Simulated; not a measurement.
# C₂H₅FGe: single points with varied inputs

How do the results and run time of C₂H₅FGe respond when the settings are drawn wide?

Method: the settings change from run to run; program: unnamed code, Gaussian basis.

## Step 1: The molecule

The structure was relaxed beforehand with PBE0-D4 in a triple-zeta def2 set.

SMILES `C[CH2][Ge][F]`, 9 atoms, charge 0, spin multiplicity 1.

Atoms are counted from 1 here; the program's logs count them from 0.

Bond lengths: C1–C2 1.521 Å, C1–H5 1.091 Å, C1–H6 1.094 Å, C1–H7 1.093 Å, C2–Ge3 1.991 Å, C2–H8 1.103 Å, C2–H9 1.097 Å, Ge3–F4 1.767 Å. Angles: C2–C1–H5 111.2°, C2–C1–H6 111.7°, C2–C1–H7 111.4°, H5–C1–H6 108.1°, H5–C1–H7 107.0°, H6–C1–H7 107.3°, C1–C2–Ge3 117.6°, C1–C2–H8 110.7°, C1–C2–H9 112.1°, Ge3–C2–H8 103.0°, Ge3–C2–H9 107.6°, H8–C2–H9 104.8°, C2–Ge3–F4 96.7°.

## Step 2: PBEsol/ANO-RCC-VTZP

Options: D3(BJ) dispersion, the search for lower states set to off.

Input file in.yaml:

```yaml
crystal:
  periodic: [false, false, false]
  atoms:
    - {symbol: C, position_ang: [-0.476656, 0.751475, -0.289448]}
    - {symbol: C, position_ang: [0.121224, -0.209708, 0.727225]}
    - {symbol: Ge, position_ang: [1.491887, -1.500762, 0.080657]}
    - {symbol: F, position_ang: [0.954187, -1.547994, -1.602365]}
    - {symbol: H, position_ang: [-0.868504, 0.215658, -1.155193]}
    - {symbol: H, position_ang: [-1.290395, 1.341238, 0.141784]}
    - {symbol: H, position_ang: [0.272693, 1.454917, -0.661025]}
    - {symbol: H, position_ang: [-0.658834, -0.866294, 1.147843]}
    - {symbol: H, position_ang: [0.542897, 0.315170, 1.593222]}
basis:
  gaussian: {orbitals: ANO-RCC-VTZP}
hamiltonian: {xc: {name: PBEsol}, dispersion: d3bj}
scf: {lower_state_search: off}
output: {forces: true}
```

On the command line:

```bash
$ dft run in.yaml --threads 4 --pin off --events-out ev --progress --plain --max-ram 10444MiB
```

Log, shortened:

```text
Functional definition: PBEsol
  name "PBEsol"
  cite "Perdew et al., Phys. Rev. Lett. 100, 136406 (2008) doi:10.1103/PhysRevLett.100.136406"
  cite "Perdew, Burke & Ernzerhof, Phys. Rev. Lett. 77, 3865 (1996) doi:10.1103/PhysRevLett.77.3865"
  parent pbesol
[...]
1377 factors; their error is unknown
[...]
mean field -61916.94990972 eV, -2275.4059403660 hartree, gradient 4.0e-6 eV, S^2 0.000000; 0 other end points of the search recorded, 0 dependent functions left out
[...]
reference -61916.94997423 eV, -2275.4059427368 hartree; 29, 29 occupied and 174, 174 virtual orbitals, 1377 factors
Total energy: -61917.01593779 eV, -2275.4083668531 hartree
Relativity: scalar
Atom 0 at    -0.476656     0.751475    -0.289448 Å, force     0.118542    -0.167120     0.174594 eV/Å
Atom 1 at     0.121224    -0.209708     0.727225 Å, force     0.048862     0.088546    -0.268552 eV/Å
Atom 2 at     1.491887    -1.500762     0.080657 Å, force     0.128209    -0.024710     0.340458 eV/Å
Atom 3 at     0.954187    -1.547994    -1.602365 Å, force    -0.113406     0.000637    -0.350119 eV/Å
Atom 4 at    -0.868504     0.215658    -1.155193 Å, force    -0.108009    -0.150437    -0.252175 eV/Å
Atom 5 at    -1.290395     1.341238     0.141784 Å, force    -0.223038     0.158218     0.107180 eV/Å
Atom 6 at     0.272693     1.454917    -0.661025 Å, force     0.194568     0.181369    -0.101833 eV/Å
Atom 7 at    -0.658834    -0.866294     1.147843 Å, force    -0.182152    -0.199949     0.112491 eV/Å
Atom 8 at     0.542897     0.315170     1.593222 Å, force     0.136423     0.113446     0.237958 eV/Å
Dipole moment:    -0.029488     0.151034     0.423631 e Å
Checks for a lower state left out: stability, starts, cluster_reference, orbital_swaps, neighbouring_geometries, increment
```

It took 3.1 s on 4 threads of Arm Neoverse V2, shared host; peak memory 0.4 GiB.

Largest force 0.368 eV/Å, dipole 2.16 D.

## Step 3: B97/aug-cc-pVDZ

Changes to in.yaml since step 2:

```diff
@@ -13,5 +13,4 @@
 basis:
-  gaussian: {orbitals: ANO-RCC-VTZP}
-hamiltonian: {xc: {name: PBEsol}, dispersion: d3bj}
-scf: {lower_state_search: off}
+  gaussian: {orbitals: aug-cc-pVDZ}
+hamiltonian: {xc: {name: B97}}
 output: {forces: true}
```

The command is unchanged.

Log, shortened:

```text
Functional definition: B97
  name "B97"
  cite "Becke, J. Chem. Phys. 107, 8554 (1997) doi:10.1063/1.475007"
[...]
      + integral(e_c_pw_opposite_spin*poly(b97_u_opposite, cos0, cos1, cos2))
1514 factors; integrals over basis functions are off by at most 5.7e-4 eV
[...]
mean field -61386.67536225 eV, -2255.9187101796 hartree, gradient 4.1e-5 eV, S^2 0.000000; 0 other end points of the search recorded, 0 dependent functions left out
[...]
reference -61386.67540524 eV, -2255.9187117596 hartree; 29, 29 occupied and 121, 121 virtual orbitals, 1514 factors
Total energy: -61386.67540524 eV, -2255.9187117596 hartree
Atom 0 at    -0.476656     0.751475    -0.289448 Å, force    -0.079708     0.104508    -0.088857 eV/Å
Atom 1 at     0.121224    -0.209708     0.727225 Å, force     0.079253    -0.073465     0.055316 eV/Å
Atom 2 at     1.491887    -1.500762     0.080657 Å, force     0.468458    -0.189090     0.672461 eV/Å
Atom 3 at     0.954187    -1.547994    -1.602365 Å, force    -0.220648    -0.053422    -0.792469 eV/Å
Atom 4 at    -0.868504     0.215658    -1.155193 Å, force    -0.117929    -0.123743    -0.215005 eV/Å
Atom 5 at    -1.290395     1.341238     0.141784 Å, force    -0.211508     0.156509     0.111880 eV/Å
Atom 6 at     0.272693     1.454917    -0.661025 Å, force     0.194040     0.188086    -0.093023 eV/Å
Atom 7 at    -0.658834    -0.866294     1.147843 Å, force    -0.211928    -0.158426     0.113949 eV/Å
Atom 8 at     0.542897     0.315170     1.593222 Å, force     0.099970     0.149043     0.235748 eV/Å
Dipole moment:    -0.028612     0.147382     0.416753 e Å
```

It took 5.5 s on 4 threads of Arm Neoverse V2, shared host; peak memory 0.47 GiB.

Largest force 0.841 eV/Å, dipole 2.13 D.

## Step 4: r2SCAN50/STO-3G

Set apart from the defaults: high accuracy.

Changes to in.yaml since step 3:

```diff
@@ -13,4 +13,5 @@
 basis:
-  gaussian: {orbitals: aug-cc-pVDZ}
-hamiltonian: {xc: {name: B97}}
+  gaussian: {orbitals: STO-3G}
+hamiltonian: {xc: {name: r2SCAN50}}
+accuracy: high
 output: {forces: true}
```

The command is unchanged.

Log, shortened:

```text
Functional definition: r2SCAN50
  name "r2SCAN50"
  cite "Bursch, Neugebauer, Ehlert & Grimme, J. Chem. Phys. 156, 134105 (2022) doi:10.1063/5.0086040"
  cite "Furness, Kaplan, Ning, Perdew & Sun, J. Phys. Chem. Lett. 11, 8208 (2020) doi:10.1021/acs.jpclett.0c02405"
  cite "Furness, Kaplan, Ning, Perdew & Sun, J. Phys. Chem. Lett. 11, 9248 (2020) doi:10.1021/acs.jpclett.0c03077"
  parent r2scan
[...]
677 factors; integrals over basis functions are off by at most 3.0e-9 eV
[...]
mean field -60675.38242063 eV, -2229.7791767069 hartree, gradient 8.8e-8 eV, S^2 0.000000; 0 other end points of the search recorded, 0 dependent functions left out
[...]
reference -60675.38242090 eV, -2229.7791767166 hartree; 29, 29 occupied and 9, 9 virtual orbitals, 677 factors
Total energy: -60675.38242090 eV, -2229.7791767166 hartree
Atom 0 at    -0.476656     0.751475    -0.289448 Å, force    -0.159434     0.410022    -0.186512 eV/Å
Atom 1 at     0.121224    -0.209708     0.727225 Å, force     1.077013    -1.636246     0.192719 eV/Å
Atom 2 at     1.491887    -1.500762     0.080657 Å, force    -1.605970     0.683247    -2.534570 eV/Å
Atom 3 at     0.954187    -1.547994    -1.602365 Å, force     0.801028     0.252221     3.062318 eV/Å
Atom 4 at    -0.868504     0.215658    -1.155193 Å, force     0.008373     0.014960     0.113270 eV/Å
Atom 5 at    -1.290395     1.341238     0.141784 Å, force     0.108645    -0.106684    -0.103455 eV/Å
Atom 6 at     0.272693     1.454917    -0.661025 Å, force    -0.099861    -0.122043     0.105832 eV/Å
Atom 7 at    -0.658834    -0.866294     1.147843 Å, force     0.107414     0.476439    -0.223935 eV/Å
Atom 8 at     0.542897     0.315170     1.593222 Å, force    -0.237206     0.028084    -0.425667 eV/Å
Dipole moment:    -0.010638     0.020126     0.097934 e Å
```

Wall time 2.4 s (4 threads of Arm Neoverse V2, shared host); peak memory 0.4 GiB.

Largest force 3.175 eV/Å, dipole 0.48 D.

## Step 5: wB97X-V/def2-SVP

Changes to in.yaml since step 4:

```diff
@@ -13,5 +13,4 @@
 basis:
-  gaussian: {orbitals: STO-3G}
-hamiltonian: {xc: {name: r2SCAN50}}
-accuracy: high
+  gaussian: {orbitals: def2-SVP}
+hamiltonian: {xc: {name: wB97X-V}}
 output: {forces: true}
```

The command is unchanged.

Log, shortened:

```text
Functional definition: wB97X-V
  name "wB97X-V"
  cite "Mardirossian & Head-Gordon, Phys. Chem. Chem. Phys. 16, 9904 (2014) doi:10.1039/C3CP54374A"
  cite "Becke, J. Chem. Phys. 107, 8554 (1997) doi:10.1063/1.475007"
  cite "Vydrov & Van Voorhis, J. Chem. Phys. 133, 244103 (2010) doi:10.1063/1.3521275"
[...]
      + integral(e_c_pw_opposite_spin*poly(b97_u_opposite, cos0, cos1)) + vv10(b, c)
995 factors; integrals over basis functions are off by at most 1.2e-3 eV
263 factors; integrals over basis functions are off by at most 6.3e-6 eV
[...]
mean field -61373.59242670 eV, -2255.4379211660 hartree, gradient 6.9e-5 eV, S^2 0.000000; 0 other end points of the search recorded, 0 dependent functions left out
[...]
reference -61373.59242509 eV, -2255.4379211071 hartree; 29, 29 occupied and 70, 70 virtual orbitals, 995 factors
Total energy: -61373.59242509 eV, -2255.4379211071 hartree
Atom 0 at    -0.476656     0.751475    -0.289448 Å, force     0.014007    -0.060174     0.066040 eV/Å
Atom 1 at     0.121224    -0.209708     0.727225 Å, force     0.229489    -0.197986    -0.203222 eV/Å
Atom 2 at     1.491887    -1.500762     0.080657 Å, force    -0.027069    -0.007963    -0.043456 eV/Å
Atom 3 at     0.954187    -1.547994    -1.602365 Å, force    -0.010980     0.052197     0.077877 eV/Å
Atom 4 at    -0.868504     0.215658    -1.155193 Å, force    -0.110226    -0.192254    -0.284443 eV/Å
Atom 5 at    -1.290395     1.341238     0.141784 Å, force    -0.247145     0.189341     0.127639 eV/Å
Atom 6 at     0.272693     1.454917    -0.661025 Å, force     0.239142     0.230716    -0.127028 eV/Å
Atom 7 at    -0.658834    -0.866294     1.147843 Å, force    -0.211322    -0.178303     0.119262 eV/Å
Atom 8 at     0.542897     0.315170     1.593222 Å, force     0.124103     0.164425     0.267332 eV/Å
Dipole moment:    -0.024711     0.127095     0.379793 e Å
```

Wall time 3.8 s (4 threads of Arm Neoverse V2, shared host); peak memory 0.4 GiB.

Largest force 0.365 eV/Å, dipole 1.93 D.

## Step 6: B3LYP/x2c-TZVPPall

This run has coordinates scaled by 0.92, D3(BJ) with three-body dispersion.

Input file in.yaml:

```yaml
crystal:
  periodic: [false, false, false]
  atoms:
    - {symbol: C, position_ang: [-0.438523, 0.691357, -0.266293]}
    - {symbol: C, position_ang: [0.111526, -0.192931, 0.669047]}
    - {symbol: Ge, position_ang: [1.372536, -1.380701, 0.074204]}
    - {symbol: F, position_ang: [0.877852, -1.424155, -1.474176]}
    - {symbol: H, position_ang: [-0.799024, 0.198405, -1.062777]}
    - {symbol: H, position_ang: [-1.187163, 1.233939, 0.130441]}
    - {symbol: H, position_ang: [0.250877, 1.338524, -0.608143]}
    - {symbol: H, position_ang: [-0.606127, -0.796990, 1.056016]}
    - {symbol: H, position_ang: [0.499465, 0.289956, 1.465765]}
basis:
  gaussian: {orbitals: x2c-TZVPPall}
hamiltonian: {xc: {name: B3LYP}, dispersion: d3bjatm}
output: {forces: true}
```

Launched as before.

Log, shortened:

```text
Functional definition: B3LYP
  name "B3LYP"
  cite "Stephens, Devlin, Chabalowski & Frisch, J. Phys. Chem. 98, 11623 (1994) doi:10.1021/j100096a001"
  cite "Becke, Phys. Rev. A 38, 3098 (1988) doi:10.1103/PhysRevA.38.3098"
  cite "Lee, Yang & Parr, Phys. Rev. B 37, 785 (1988) doi:10.1103/PhysRevB.37.785"
  cite "Vosko, Wilk & Nusair, Can. J. Phys. 58, 1200 (1980) doi:10.1139/p80-159"
[...]
1228 factors; their error is unknown
[...]
mean field -61989.78730511 eV, -2278.0826652758 hartree, gradient 3.0e-5 eV, S^2 0.000000; 0 other end points of the search recorded, 0 dependent functions left out
[...]
reference -61989.78754347 eV, -2278.0826740353 hartree; 29, 29 occupied and 182, 182 virtual orbitals, 1228 factors
Total energy: -61990.11125784 eV, -2278.0945703191 hartree
Relativity: scalar
Atom 0 at    -0.438523     0.691357    -0.266293 Å, force    -0.436394     0.599866    -0.462160 eV/Å
Atom 1 at     0.111526    -0.192931     0.669047 Å, force     0.689401    -0.417459     0.420592 eV/Å
Atom 2 at     1.372536    -1.380701     0.074204 Å, force     4.122389    -2.223885     4.117244 eV/Å
Atom 3 at     0.877852    -1.424155    -1.474176 Å, force    -1.550625    -0.300050    -5.388251 eV/Å
Atom 4 at    -0.799024     0.198405    -1.062777 Å, force    -1.415642    -1.641668    -3.011638 eV/Å
Atom 5 at    -1.187163     1.233939     0.130441 Å, force    -2.765329     2.070239     1.302161 eV/Å
Atom 6 at     0.250877     1.338524    -0.608143 Å, force     2.426723     2.454671    -1.365329 eV/Å
Atom 7 at    -0.606127    -0.796990     1.056016 Å, force    -2.427415    -2.162739     1.462669 eV/Å
Atom 8 at     0.499465     0.289956     1.465765 Å, force     1.356893     1.621025     2.924712 eV/Å
Dipole moment:    -0.124715     0.189959     0.305961 e Å
```

It took 3.2 s on 4 threads of Arm Neoverse V2, shared host; peak memory 0.55 GiB.

Largest force 6.236 eV/Å, dipole 1.83 D.

(Part 1 of 2 ends here.)
